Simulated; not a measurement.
# C on a In(101) slab cut from the I4/mmm phase: a line through a two-coordinate scan, part 3 of 4

Aim: follow the energy of C on a In(101) slab cut from the I4/mmm phase (2 atoms of substrate and one adsorbate in a 1 × 1 cell) along one coordinate, position of C3 along the second surface vector, from above In2, with the other held at position of C3 along the first surface vector, from above In2 = 0.000.

DFT PBE, scalar-relativistic, plane waves, PAW.

### 8 Grid point (0/6, 3/6) of the map's two axes

input.yaml

```yaml
crystal:
  lattice:
    - [3.3902139325, 0.0, 0.0]
    - [-1.6951069662, 2.9318079055, 0.0]
    - [0.0, 0.0, 18.3692826032]
  atoms:
    - { symbol: In, position: [0.334289853, 0.6685797059, 0.2177548294] }
    - { symbol: In, position: [0.6685668097, 0.3371336194, 0.3739548654] }
    - { symbol: C, position: [0.6685668097, 0.8371336194, 0.4458310794] }
basis:
  ecutwfc: 420
kpoints:
  mp_grid: { grid: [9, 9, 1] }
hamiltonian:
  xc: pbe
scf:
  occupations: { method: gaussian, width: 0.1 }
output:
  forces: true
  eigenvalues: true
relax:
  adjacent_minimum: "off"
  f_tol: 0.025
  max_steps: 16
  constraints: [{ sites: [0, 1] }, { sites: [2], fix: xy }]
efield:
  axis: 3
  dipole_correction: true
  ramp_width: 0.04
```

Run with:

```console
dft run input.yaml --threads 1 --pin off --max-ram 3072MiB --backend cpu --events-out ev --progress --plain --runs-dir out
```

Output:

```text
Warning: RAYON_NUM_THREADS=1 ignored (pool sized by the plan → 1); use --threads N
Engine: dft, x86_64-unknown-linux-gnu
Pseudopotentials: kind: paw
Pseudopotential: In, paw, valence charge 13, recommended cutoff 420 eV (normal), In.paw
Pseudopotential: C, paw, valence charge 4, recommended cutoff 420 eV (normal), C.paw
Functional definition: PBE
  parameter kappa = 0.804
  parameter beta = 0.06672455060314922
  exchange = pbe_x(kappa = kappa, mu = beta*pi^2/3)
  correlation = pbe_c(beta = beta)
Crystal: 3 atoms, lattice volume = 182.581 Å³
Basis set: ecut = 420 eV, 3577 PW (Γ), exchange–correlation on 48×48×250 points (8 copies of the dense FFT grid, shifted against one another)
Bands: 19, of which v1, the nominal top of the filled ones, is band 15 counted from 1 (14 counted from 0)
Symmetry: 1 space group operations
Space group: P1 (ITA 1), of the structure as read, at distance tolerance 5.7e-5 Å
k-points: 41 of 81 (time reversal used)
Non-local potential: In, projectors of the file, l = 0: 2, l = 1: 2, l = 2: 2, l = 3: 2
Non-local potential: C, projectors of the file, l = 0: 2, l = 1: 2, l = 2: 1
PAW form: soft (Blöchl's): semilocal exchange-correlation on the pseudo side does not see the compensation charge
PAW one-centre angular grid: In, 590 points (default); XC on 64 Gauss nodes
PAW one-centre angular grid: C, 110 points (default); XC on 64 Gauss nodes
Initial density: superposition of atomic densities (neutral atoms: chi_scale 0, normalization atom), corrected by the library's trained network
Initial wavefunctions: pseudopotential atomic-orbital guess
Functional: x = pbe(κ = 0.804, μ = 0.2195149727645171), c = pbe(β = 0.06672455060314922)
SCF iter   1: F=—  HF=-11441.499529 eV  |F-HF|=—  |Δ(HF+E_count)|=         —  Δρ=1.43e-2  dr2=5.42e0  ethr=1.77e-3  p=-0.225 e·Å  D=-2.23e-1 V/Å  ΔV_dip=4.10 eV  dr2_dipole=2.36e0  V_vac-E_F(+/−)=7.05/2.95 eV  ⟨swp⟩=7.0  Hψ=4508  notcnv=0
efield: sawtooth ramp at fractional position 0.8118 (placed from the atoms, in the widest stretch of the axis that holds none; the zero of the levels goes with the place), width 0.0400; the density the first Hamiltonian is built on has a dipole p = -0.225 e·Å; the dipole correction subtracts the counter field D = -2.23e-1 V/Å, which shifts the + side's vacuum level by +4.10 eV against the − side's; the planar-averaged density in the ramp window peaks in size at 9.7e-5 e/Å³
preconditioner: auto → LDOS  [metal: Δε(μ)=0.009 eV  Ē_g=13.184 eV  σ=0.100 eV  W_gap=0.05  n_scr=10 (ndim 8)  ℏωp=15.1 eV  f_vac=0.578  D(μ)=2.05/eV (n_scr^D=8)  β→1.0]
SCF iter   2: F=—  HF=-11441.206423 eV  |F-HF|=—  |Δ(HF+E_count)|=   2.93e-1  Δρ=5.06e-3  dr2=6.39e-2  ethr=1.77e-3  p=-0.161 e·Å  D=-1.60e-1 V/Å  ΔV_dip=2.94 eV  dr2_dipole=3.60e-3  V_vac-E_F(+/−)=6.77/3.83 eV  ⟨swp⟩=2.4  Hψ=1339  notcnv=0  defer=2
SCF iter   3: F=—  HF=-11441.198310 eV  |F-HF|=—  |Δ(HF+E_count)|=   8.11e-3  Δρ=2.30e-3  dr2=3.61e-2  ethr=2.13e-4  p=-0.161 e·Å  D=-1.59e-1 V/Å  ΔV_dip=2.93 eV  dr2_dipole=1.45e-2  V_vac-E_F(+/−)=6.71/3.78 eV  ⟨swp⟩=2.0  Hψ=1610  notcnv=0  defer=2
SCF iter   4: F=—  HF=-11441.195065 eV  |F-HF|=—  |Δ(HF+E_count)|=   3.24e-3  Δρ=5.44e-4  dr2=1.78e-3  ethr=1.20e-4  p=-0.156 e·Å  D=-1.54e-1 V/Å  ΔV_dip=2.84 eV  dr2_dipole=8.46e-4  V_vac-E_F(+/−)=6.67/3.84 eV  ⟨swp⟩=2.2  Hψ=1276  notcnv=0  defer=2
SCF iter   5: F=—  HF=-11441.195087 eV  |F-HF|=—  |Δ(HF+E_count)|=   2.16e-5  Δρ=2.37e-4  dr2=2.37e-4  ethr=5.93e-6  p=-0.153 e·Å  D=-1.52e-1 V/Å  ΔV_dip=2.79 eV  dr2_dipole=9.82e-5  V_vac-E_F(+/−)=6.65/3.86 eV  ⟨swp⟩=1.6  Hψ=868  notcnv=0  defer=2
SCF iter   6: F=—  HF=-11441.195067 eV  |F-HF|=—  |Δ(HF+E_count)|=   2.00e-5  Δρ=9.44e-5  dr2=5.73e-5  ethr=7.91e-7  p=-0.152 e·Å  D=-1.51e-1 V/Å  ΔV_dip=2.77 eV  dr2_dipole=2.39e-5  V_vac-E_F(+/−)=6.64/3.87 eV  ⟨swp⟩=2.1  Hψ=1391  notcnv=0  defer=2
SCF iter   7: F=-11441.195062 eV  HF=-11441.195063 eV  |F-HF|=1.68e-6  |Δ(HF+E_count)|=   3.37e-6  Δρ=1.87e-5  dr2=1.89e-6  ethr=5.21e-8  p=-0.151 e·Å  D=-1.50e-1 V/Å  ΔV_dip=2.76 eV  dr2_dipole=9.18e-7  V_vac-E_F(+/−)=6.64/3.88 eV  ⟨swp⟩=8.5  Hψ=4102  notcnv=0
SCF 1 converged in 7 iterations: F = -11441.195062 eV  dr2 = 1.89e-6
relax step   1: F+E_penalty+E_count = -11441.19506161 eV  Δ(F+E_penalty+E_count) = +0.000e0 eV  max|allowed force component| = 9.099e-2 eV/Å  Δτ_max = 0.0000 Å  (7 SCF iters, dr2 threshold 1.56e-5 eV, accepted)
Initial density: handed on by an earlier stage of this run
Initial wavefunctions: those handed on with the density
iter 1 solved again at ethr=1.49e-5 eV; its pass at ethr=3.10e-3 eV (dr2=4.47e-3 eV) is discarded
SCF iter   1: F=—  HF=-11441.196062 eV  |F-HF|=—  |Δ(HF+E_count)|=         —  Δρ=7.31e-4  dr2=4.51e-3  ethr=1.49e-5  p=-0.151 e·Å  D=-1.50e-1 V/Å  ΔV_dip=2.76 eV  dr2_dipole=1.32e-3  V_vac-E_F(+/−)=6.65/3.90 eV  ⟨swp⟩=1.0  Hψ=2545  notcnv=0
efield: sawtooth ramp at fractional position 0.8118 (handed on by an earlier solve), width 0.0400; the density the first Hamiltonian is built on has a dipole p = -0.151 e·Å; the dipole correction subtracts the counter field D = -1.50e-1 V/Å, which shifts the + side's vacuum level by +2.76 eV against the − side's; the planar-averaged density in the ramp window peaks in size at 2.2e-6 e/Å³
preconditioner: auto → LDOS  [metal: Δε(μ)=0.044 eV  Ē_g=13.206 eV  σ=0.100 eV  W_gap=0.24  n_scr=10 (ndim 8)  ℏωp=15.1 eV  f_vac=0.576  D(μ)=3.35/eV (n_scr^D=10)  β→1.0]
SCF iter   2: F=—  HF=-11441.195827 eV  |F-HF|=—  |Δ(HF+E_count)|=   2.36e-4  Δρ=2.57e-4  dr2=1.08e-4  ethr=1.49e-5  p=-0.151 e·Å  D=-1.50e-1 V/Å  ΔV_dip=2.76 eV  dr2_dipole=8.38e-6  V_vac-E_F(+/−)=6.64/3.88 eV  ⟨swp⟩=1.0  Hψ=777  notcnv=0
SCF iter   3: F=—  HF=-11441.195820 eV  |F-HF|=—  |Δ(HF+E_count)|=   6.72e-6  Δρ=1.50e-4  dr2=8.07e-5  ethr=3.61e-7  p=-0.151 e·Å  D=-1.50e-1 V/Å  ΔV_dip=2.76 eV  dr2_dipole=7.29e-6  V_vac-E_F(+/−)=6.64/3.88 eV  ⟨swp⟩=2.0  Hψ=1356  notcnv=0
SCF iter   4: F=—  HF=-11441.195746 eV  |F-HF|=—  |Δ(HF+E_count)|=   7.36e-5  Δρ=3.60e-5  dr2=3.64e-6  ethr=2.69e-7  p=-0.151 e·Å  D=-1.50e-1 V/Å  ΔV_dip=2.75 eV  dr2_dipole=1.61e-11  V_vac-E_F(+/−)=6.63/3.88 eV  ⟨swp⟩=2.3  Hψ=1243  notcnv=0
SCF iter   5: F=—  HF=-11441.195746 eV  |F-HF|=—  |Δ(HF+E_count)|=   5.19e-8  Δρ=1.79e-5  dr2=9.88e-7  ethr=1.21e-8  p=-0.151 e·Å  D=-1.50e-1 V/Å  ΔV_dip=2.75 eV  dr2_dipole=8.92e-10  V_vac-E_F(+/−)=6.63/3.88 eV  ⟨swp⟩=2.0  Hψ=1303  notcnv=0
SCF iter   6: F=-11441.195746 eV  HF=-11441.195746 eV  |F-HF|=2.03e-8  |Δ(HF+E_count)|=   2.73e-8  Δρ=4.78e-6  dr2=5.34e-8  ethr=3.33e-10  p=-0.151 e·Å  D=-1.50e-1 V/Å  ΔV_dip=2.75 eV  dr2_dipole=6.37e-10  V_vac-E_F(+/−)=6.63/3.88 eV  ⟨swp⟩=5.0  Hψ=4016  notcnv=0
SCF 2 converged in 6 iterations: F = -11441.195746 eV  dr2 = 5.34e-8
relax step   2: F+E_penalty+E_count = -11441.19574633 eV  Δ(F+E_penalty+E_count) = -6.847e-4 eV  max|allowed force component| = 5.697e-2 eV/Å  Δτ_max = 0.0093 Å  (6 SCF iters, accepted)
SCF iter   1: F=—  HF=-11441.196979 eV  |F-HF|=—  |Δ(HF+E_count)|=         —  Δρ=1.24e-3  dr2=1.26e-2  ethr=4.13e-4  p=-0.151 e·Å  D=-1.50e-1 V/Å  ΔV_dip=2.75 eV  dr2_dipole=3.82e-3  V_vac-E_F(+/−)=6.65/3.90 eV  ⟨swp⟩=2.0  Hψ=1508  notcnv=0
efield: sawtooth ramp at fractional position 0.8118 (handed on by an earlier solve), width 0.0400; the density the first Hamiltonian is built on has a dipole p = -0.151 e·Å; the dipole correction subtracts the counter field D = -1.50e-1 V/Å, which shifts the + side's vacuum level by +2.75 eV against the − side's; the planar-averaged density in the ramp window peaks in size at 2.2e-6 e/Å³
preconditioner: auto → LDOS  [metal: Δε(μ)=0.005 eV  Ē_g=13.211 eV  σ=0.100 eV  W_gap=0.03  n_scr=10 (ndim 8)  ℏωp=15.1 eV  f_vac=0.577  D(μ)=3.48/eV (n_scr^D=10)  β→1.0]
SCF iter   2: F=—  HF=-11441.196331 eV  |F-HF|=—  |Δ(HF+E_count)|=   6.48e-4  Δρ=4.45e-4  dr2=3.22e-4  ethr=4.21e-5  p=-0.151 e·Å  D=-1.50e-1 V/Å  ΔV_dip=2.76 eV  dr2_dipole=3.05e-5  V_vac-E_F(+/−)=6.63/3.88 eV  ⟨swp⟩=1.1  Hψ=1110  notcnv=0  defer=2
SCF iter   3: F=—  HF=-11441.196299 eV  |F-HF|=—  |Δ(HF+E_count)|=   3.23e-5  Δρ=2.57e-4  dr2=2.43e-4  ethr=1.07e-6  p=-0.152 e·Å  D=-1.50e-1 V/Å  ΔV_dip=2.76 eV  dr2_dipole=3.24e-5  V_vac-E_F(+/−)=6.63/3.87 eV  ⟨swp⟩=2.0  Hψ=1352  notcnv=0  defer=2
SCF iter   4: F=—  HF=-11441.196267 eV  |F-HF|=—  |Δ(HF+E_count)|=   3.23e-5  Δρ=6.18e-5  dr2=1.01e-5  ethr=8.12e-7  p=-0.151 e·Å  D=-1.50e-1 V/Å  ΔV_dip=2.76 eV  dr2_dipole=1.32e-10  V_vac-E_F(+/−)=6.62/3.87 eV  ⟨swp⟩=2.3  Hψ=1221  notcnv=0  defer=2
SCF iter   5: F=—  HF=-11441.196197 eV  |F-HF|=—  |Δ(HF+E_count)|=   6.91e-5  Δρ=3.16e-5  dr2=3.02e-6  ethr=3.37e-8  p=-0.151 e·Å  D=-1.50e-1 V/Å  ΔV_dip=2.75 eV  dr2_dipole=6.22e-9  V_vac-E_F(+/−)=6.62/3.87 eV  ⟨swp⟩=2.0  Hψ=1324  notcnv=0  defer=2
SCF iter   6: F=—  HF=-11441.196197 eV  |F-HF|=—  |Δ(HF+E_count)|=   1.53e-8  Δρ=8.98e-6  dr2=1.82e-7  ethr=1.01e-8  p=-0.151 e·Å  D=-1.50e-1 V/Å  ΔV_dip=2.75 eV  dr2_dipole=7.96e-10  V_vac-E_F(+/−)=6.62/3.86 eV  ⟨swp⟩=2.1  Hψ=1052  notcnv=0  defer=2
SCF iter   7: F=-11441.196198 eV  HF=-11441.196198 eV  |F-HF|=1.49e-8  |Δ(HF+E_count)|=   8.14e-8  Δρ=3.14e-6  dr2=3.22e-8  ethr=3.33e-10  p=-0.151 e·Å  D=-1.50e-1 V/Å  ΔV_dip=2.75 eV  dr2_dipole=4.99e-9  V_vac-E_F(+/−)=6.62/3.86 eV  ⟨swp⟩=6.7  Hψ=4007  notcnv=0
SCF 3 converged in 7 iterations: F = -11441.196198 eV  dr2 = 3.22e-8
relax step   3: F+E_penalty+E_count = -11441.19619760 eV  Δ(F+E_penalty+E_count) = -4.513e-4 eV  max|allowed force component| = 2.172e-3 eV/Å  Δτ_max = 0.0154 Å  (7 SCF iters, accepted)
SCF converged after 7 iterations
Free energy (F): -11441.196198 eV
Harris-Foulkes:  -11441.196198 eV  (|F-HF|=1.49e-8)
Internal energy: -11441.178705 eV  (E = F + TS)
E sigma→0 (E₀):  -11441.187451 eV
Entropy (-TS):   -0.017493 eV (-5.831 meV/atom)
Fermi energy:    -0.336055 eV
Dipole field:    D = -0.149739 V/Å  (p = -0.151087 e·Å, saw-weighted, corrected)
Work function:   Φ+ = 6.6156 eV   Φ− = 3.8649 eV
Levels:          The Fermi level and band energies are counted from a zero that moves with the ramp; work functions are not
--- Per-component energies (eV) ---
  E_band       = -336.996885
  E_kinetic    = 560.861973
  E_local      = -14009.335158  (includes V_loc(G=0)·N_el)
  E_nonlocal   = 761.367824
  E_hartree    = 6604.765208
  E_xc         = -475.766855
  E_vxc        = -253.730534  (∫ρ·V_xc dr)
  E_paw        = -8403.134843  (= ΣΔE_a)
  E_vpaw       = -604.391259  (= ΣTr[D̂ρ^β])
  E_aug_tail   = 0.000053  (compensation charges beyond the density's cutoff)
  E_efield     = 0.011312  (sawtooth field / dipole correction)
  E_vefield    = -1.307564  (∫n·V_field dr)
  E_ewald      = 3520.051781
  E_smearing   = -0.017493  (= −TS)
  E_closure    = -0.000000  (closes the sum)
  Σ components = -11441.196198   (vs F -11441.196198, Δ=0.00e0)
--- Forces (eV/Å), atoms counted from 1 ---
  atom   1  In     0.05275772     0.03103381     0.14586464
  atom   2  In    -0.02341608    -0.01396754    -0.14366763
  atom   3  C     -0.02933830    -0.01706441    -0.00217166
  max |Σ_I F_I| component: 2.54e-5 eV/Å
--- Band table (eV; the first three rows and the last of 41) ---
  k-point 0: bands = ["-14.9417", "-14.8504", "-14.8485", "-14.7826", "-14.7328", "-14.7208", "-14.5165", "-14.4803", "-14.4671", "-14.3225", "-11.3464", "-7.9019", "-4.5326", "-0.9225", "0.3097", "0.9559", "1.8043", "3.5840", "5.2109"]
  k-point 1: bands = ["-14.9253", "-14.8534", "-14.8215", "-14.7717", "-14.7482", "-14.7265", "-14.5289", "-14.4719", "-14.4565", "-14.3290", "-11.1646", "-7.6748", "-4.3569", "-0.8099", "-0.2911", "0.8258", "2.0157", "3.8222", "5.4912"]
  k-point 2: bands = ["-14.9233", "-14.8345", "-14.8028", "-14.7714", "-14.7484", "-14.7406", "-14.5655", "-14.4377", "-14.3843", "-14.3425", "-10.6371", "-6.9967", "-3.9184", "-1.6599", "-0.3663", "0.6170", "2.4209", "3.5755", "4.4422"]
  k-point 40: bands = ["-14.9387", "-14.8988", "-14.8646", "-14.7757", "-14.7631", "-14.6364", "-14.5247", "-14.4530", "-14.3373", "-14.2547", "-9.6420", "-5.1274", "-3.1700", "-2.0967", "-1.0056", "-0.2605", "0.7003", "2.7892", "3.5707"]
--- Relaxed structure (3 steps of the walk, 3 accepted, 0 SCFs on fresh bases) ---
  F+E_penalty+E_count = -11441.19619760 eV   max|allowed force component| = 2.172e-3 eV/Å
  atoms:
    - { symbol: In, position: [0.3342898530000001, 0.6685797058999999, 0.21775482939999996] }
    - { symbol: In, position: [0.6685668096999999, 0.3371336193999999, 0.37395486539999995] }
    - { symbol: C, position: [0.6685668096999999, 0.8371336193999999, 0.4444909162560478] }
```

Wall time 36 s (1 thread of Intel Xeon Platinum 8175M at 2.50GHz (Skylake/Cascade Lake), shared host); peak memory 0.49 GiB.

The steps of the relaxation:

```
step  energy from step 1 (eV/cell)  largest force component (eV/Å)
   1                        0.0000                          0.0910
   2                       -0.0007                          0.0570
   3                       -0.0011                          0.0022
```

Step 1 is the start.

Read from this run: work function 6.62 eV (top face), 3.86 eV (bottom face); dipole along +c -0.151 e·Å per cell.

### 9 Point (0/6, 4/6) of the map's two axes

input.yaml: that of step 8 with these lines changed.

```diff
@@ -8,3 +8,3 @@
     - { symbol: In, position: [0.6685668097, 0.3371336194, 0.3739548654] }
-    - { symbol: C, position: [0.6685668097, 0.8371336194, 0.4458310794] }
+    - { symbol: C, position: [0.6685668097, 1.0038002861, 0.4760780606] }
 basis:
```

Run with:

```console
dft run input.yaml --threads 1 --pin off --max-ram 3072MiB --backend cpu --events-out ev --progress --plain --runs-dir out
```

Output:

```text
[... 54 lines left out ...]
SCF 3 converged in 4 iterations: F = -11440.538127 eV  dr2 = 3.86e-8
relax step   3: F+E_penalty+E_count = -11440.53812730 eV  Δ(F+E_penalty+E_count) = -9.295e-7 eV  max|allowed force component| = 1.683e-2 eV/Å  Δτ_max = 0.0000 Å  (4 SCF iters, accepted)
SCF converged after 4 iterations
Free energy (F): -11440.538127 eV
Harris-Foulkes:  -11440.538127 eV  (|F-HF|=1.94e-9)
Internal energy: -11440.531088 eV  (E = F + TS)
E sigma→0 (E₀):  -11440.534608 eV
Entropy (-TS):   -0.007039 eV (-2.346 meV/atom)
Fermi energy:    -0.394036 eV
Dipole field:    D = -0.157667 V/Å  (p = -0.159086 e·Å, saw-weighted, corrected)
Work function:   Φ+ = 6.8336 eV   Φ− = 3.9373 eV
Levels:          The Fermi level and band energies are counted from a zero that moves with the ramp; work functions are not
--- Per-component energies (eV) ---
  E_band       = -338.380466
  E_kinetic    = 554.652955
  E_local      = -13386.987663  (includes V_loc(G=0)·N_el)
  E_nonlocal   = 761.153501
  E_hartree    = 6294.583594
  E_xc         = -473.941470
  E_vxc        = -251.182453  (∫ρ·V_xc dr)
  E_paw        = -8402.028724  (= ΣΔE_a)
  E_vpaw       = -602.829730  (= ΣTr[D̂ρ^β])
  E_aug_tail   = 0.000052  (compensation charges beyond the density's cutoff)
  E_efield     = 0.012541  (sawtooth field / dipole correction)
  E_vefield    = -2.358699  (∫n·V_field dr)
  E_ewald      = 3212.024126
  E_smearing   = -0.007039  (= −TS)
  E_closure    = -0.000000  (closes the sum)
  Σ components = -11440.538127   (vs F -11440.538127, Δ=0.00e0)
--- Forces (eV/Å), atoms counted from 1 ---
  atom   1  In     0.02183069     0.01673096     0.24597805
  atom   2  In    -0.43854374     0.77119252    -0.22917828
  atom   3  C      0.41670587    -0.78792181    -0.01682799
  max |Σ_I F_I| component: 2.82e-5 eV/Å
--- Band table (eV; the first three rows and the last of 41) ---
  k-point 0: bands = ["-14.9294", "-14.9011", "-14.8595", "-14.8546", "-14.7584", "-14.7413", "-14.7061", "-14.6980", "-14.5952", "-14.5390", "-10.7423", "-8.0672", "-5.3721", "-1.6879", "0.9113", "1.0230", "1.0918", "3.4112", "4.9829"]
  k-point 1: bands = ["-14.9151", "-14.9016", "-14.8557", "-14.8303", "-14.7681", "-14.7371", "-14.7109", "-14.6837", "-14.6044", "-14.5448", "-10.5820", "-7.8485", "-5.2009", "-1.5300", "0.3564", "0.9772", "1.2716", "3.6392", "5.2145"]
  k-point 2: bands = ["-14.9317", "-14.9010", "-14.8325", "-14.7994", "-14.7572", "-14.7467", "-14.7250", "-14.6287", "-14.5957", "-14.5539", "-10.1311", "-7.1938", "-4.7078", "-1.2074", "-0.5897", "0.7605", "1.6940", "3.3419", "4.2586"]
  k-point 40: bands = ["-14.9428", "-14.9014", "-14.8479", "-14.7860", "-14.7689", "-14.7187", "-14.6614", "-14.6244", "-14.5545", "-14.5115", "-9.3064", "-5.2781", "-3.2702", "-2.0847", "-0.5571", "-0.2396", "0.1477", "1.9203", "2.6915"]
--- Relaxed structure (3 steps of the walk, 3 accepted, 0 SCFs on fresh bases) ---
  F+E_penalty+E_count = -11440.53812730 eV   max|allowed force component| = 1.683e-2 eV/Å
  atoms:
    - { symbol: In, position: [0.3342898530000001, 0.6685797058999999, 0.21775482939999996] }
    - { symbol: In, position: [0.6685668096999999, 0.3371336193999999, 0.37395486539999995] }
    - { symbol: C, position: [0.6685668097, 1.0038002861, 0.47305045998194756] }
```

Run time: 35 s. Hardware: 1 thread of Intel Xeon Platinum 8175M at 2.50GHz (Skylake/Cascade Lake), shared host; peak memory 0.49 GiB.

The relaxation lowered the energy by 0.012 eV over 3 steps; the largest move was 0.06 Å.

Read from this run: work function 6.83 eV (top face), 3.94 eV (bottom face); dipole along +c -0.159 e·Å per cell.

(Part 3 of 4 ends here.)
